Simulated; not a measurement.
# Md in [Rn] 5f13 7s2: an all-electron calculation

What are the levels of neutral mendelevium, how large are its shells, and how does its energy divide?

The numbers are computed with a radial shooting solver on a logarithmic mesh, Libxc functionals (scalar-relativistic Kohn-Sham, LDA (Slater exchange, Perdew-Wang correlation), spin-unpolarised, spherical densities, point nucleus), except any that are marked as measured or tabulated.

## (1) Starting point

| Item | Value |
| --- | --- |
| element | mendelevium (Z = 101) |
| charge | 0 |
| electrons | 101 |
| configuration | [Rn] 5f13 7s2 |

The outer shells:

Md
```
[Rn] core
5f [↑↓][↑↓][↑↓][↑↓][↑↓][↑↓][↑ ]
7s [↑↓]
```

In the logs a row gives level, spin channel, occupation and eigenvalue; Etot, Ekin, Encl (electron-nucleus), Eh (Hartree) and Exc are energies, all in hartree; err is the last residual, it the number of iterations.

## (2) The run

Input:

```text
Z 101
configuration [Rn] 5f13 7s2
relativity scalar-relativistic
functional lda,pw
spin unpolarised
nucleus point
c 137.035999084
```

The log of the run:

```text
1s      1   2.0000       -5386.93124416
2s      1   2.0000       -1045.17643333
2p      1   6.0000        -833.83583749
3s      1   2.0000        -271.37990381
3p      1   6.0000        -214.03377990
3d      1  10.0000        -171.83065831
4s      1   2.0000         -72.64470691
4p      1   6.0000         -54.01981838
4d      1  10.0000         -37.95028281
4f      1  14.0000         -21.78982536
5s      1   2.0000         -16.74245992
5p      1   6.0000         -10.73607279
5d      1  10.0000          -5.20043024
5f      1  13.0000          -0.20403487
6s      1   2.0000          -2.29014983
6p      1   6.0000          -0.93719862
7s      1   2.0000          -0.15804370
Etot -35636.810810353854
Ekin 44054.65530993018
Encl -92232.9748370597
Eh 13086.062584424164
Exc -544.5538676485112
err 5.147009125425297e-09
it 16
```

## (3) Orbitals and density

Radial moments (bohr):

```csv
level,occupation,energy (eV),<r>,outermost maximum (interpolated),90 % within,nodes
1s,2,-146586,0.01177,0.00675,0.0221,0
2s,2,-28441,0.04941,0.0415,0.0776,1
2p,6,-22690,0.04752,0.0366,0.0780,0
3s,2,-7384.6,0.1279,0.118,0.188,2
3p,6,-5824.2,0.1347,0.124,0.202,1
3d,10,-4675.8,0.1231,0.102,0.190,0
4s,2,-1976.8,0.2745,0.262,0.392,3
4p,6,-1470.0,0.3005,0.286,0.433,2
4d,10,-1032.7,0.3104,0.288,0.458,1
4f,14,-592.93,0.2996,0.246,0.459,0
5s,2,-455.59,0.5548,0.532,0.781,4
5p,6,-292.14,0.6318,0.598,0.897,3
5d,10,-141.51,0.7293,0.666,1.06,2
6s,2,-62.318,1.226,1.11,1.75,5
6p,6,-25.502,1.588,1.37,2.32,4
5f,13,-5.552,1.092,0.805,1.77,1
7s,2,-4.301,3.751,3.11,5.59,6
```

The radial density on a logarithmic grid:

```csv
r (bohr),4πr²ρ (e/bohr)
0.000684,23.94
0.00110,41.91
0.00180,70.01
0.00291,106.1
0.00470,139.9
0.00760,150.6
0.0124,133.7
0.0200,144.2
0.0323,199.7
0.0522,176.5
0.0851,183.8
0.137,165.5
0.222,143.6
0.359,91.07
0.580,53.73
0.945,29.39
1.53,10.98
2.47,2.204
3.99,0.6005
6.50,0.08352
```

Radial Coulomb (F) and exchange (G) integrals, eV:

```csv
integral,shells,value
F0,"7s, 7s",6.557
F0,"7s, 5f",8.420
G3,"7s, 5f",0.402
F0,"7s, 6p",8.182
G1,"7s, 6p",0.809
F0,"7s, 6s",8.361
G0,"7s, 6s",0.262
F0,"5f, 5f",22.970
F2,"5f, 5f",11.197
F4,"5f, 5f",7.267
```

X-ray form factor f at sin θ/λ (1/Å): 0.05: 99.52, 0.15: 91.40, 0.25: 81.68, 0.4: 68.28, 0.6: 55.22, 1: 39.60, 1.5: 28.32.

## (4) Results

| quantity | value |
| --- | --- |
| total energy | -35636.8108 hartree |
| exchange-correlation share of it | 1.53 % |
| −T/E | 1.2362 |
| highest occupied level | 7s, -4.301 eV |
| most extended occupied level | 7s, <r> = 3.75 bohr |
| radius at density 0.001 e/bohr³ | 4.95 bohr |
| maxima of the radial density | 5 |
| ionisation energy, NIST | 6.6 (semi-emp.) eV |

What this shows: The radial density shows 5 maxima for 7 occupied principal shells; where shells overlap, one shows as a shoulder or not at all. −T/E is 1.236: with relativity the kinetic term as defined here no longer equals −E. The top level binds by 4.301 eV, 65 % of the NIST ionisation energy of 6.6 eV; the potential of a semilocal functional falls off too fast, so its top eigenvalue is too shallow. Spin polarisation and multiplet splitting are left out. Spin-orbit splitting is averaged out at the scalar-relativistic level.

The run behind this took 0.28 s on one thread (processor not recorded).
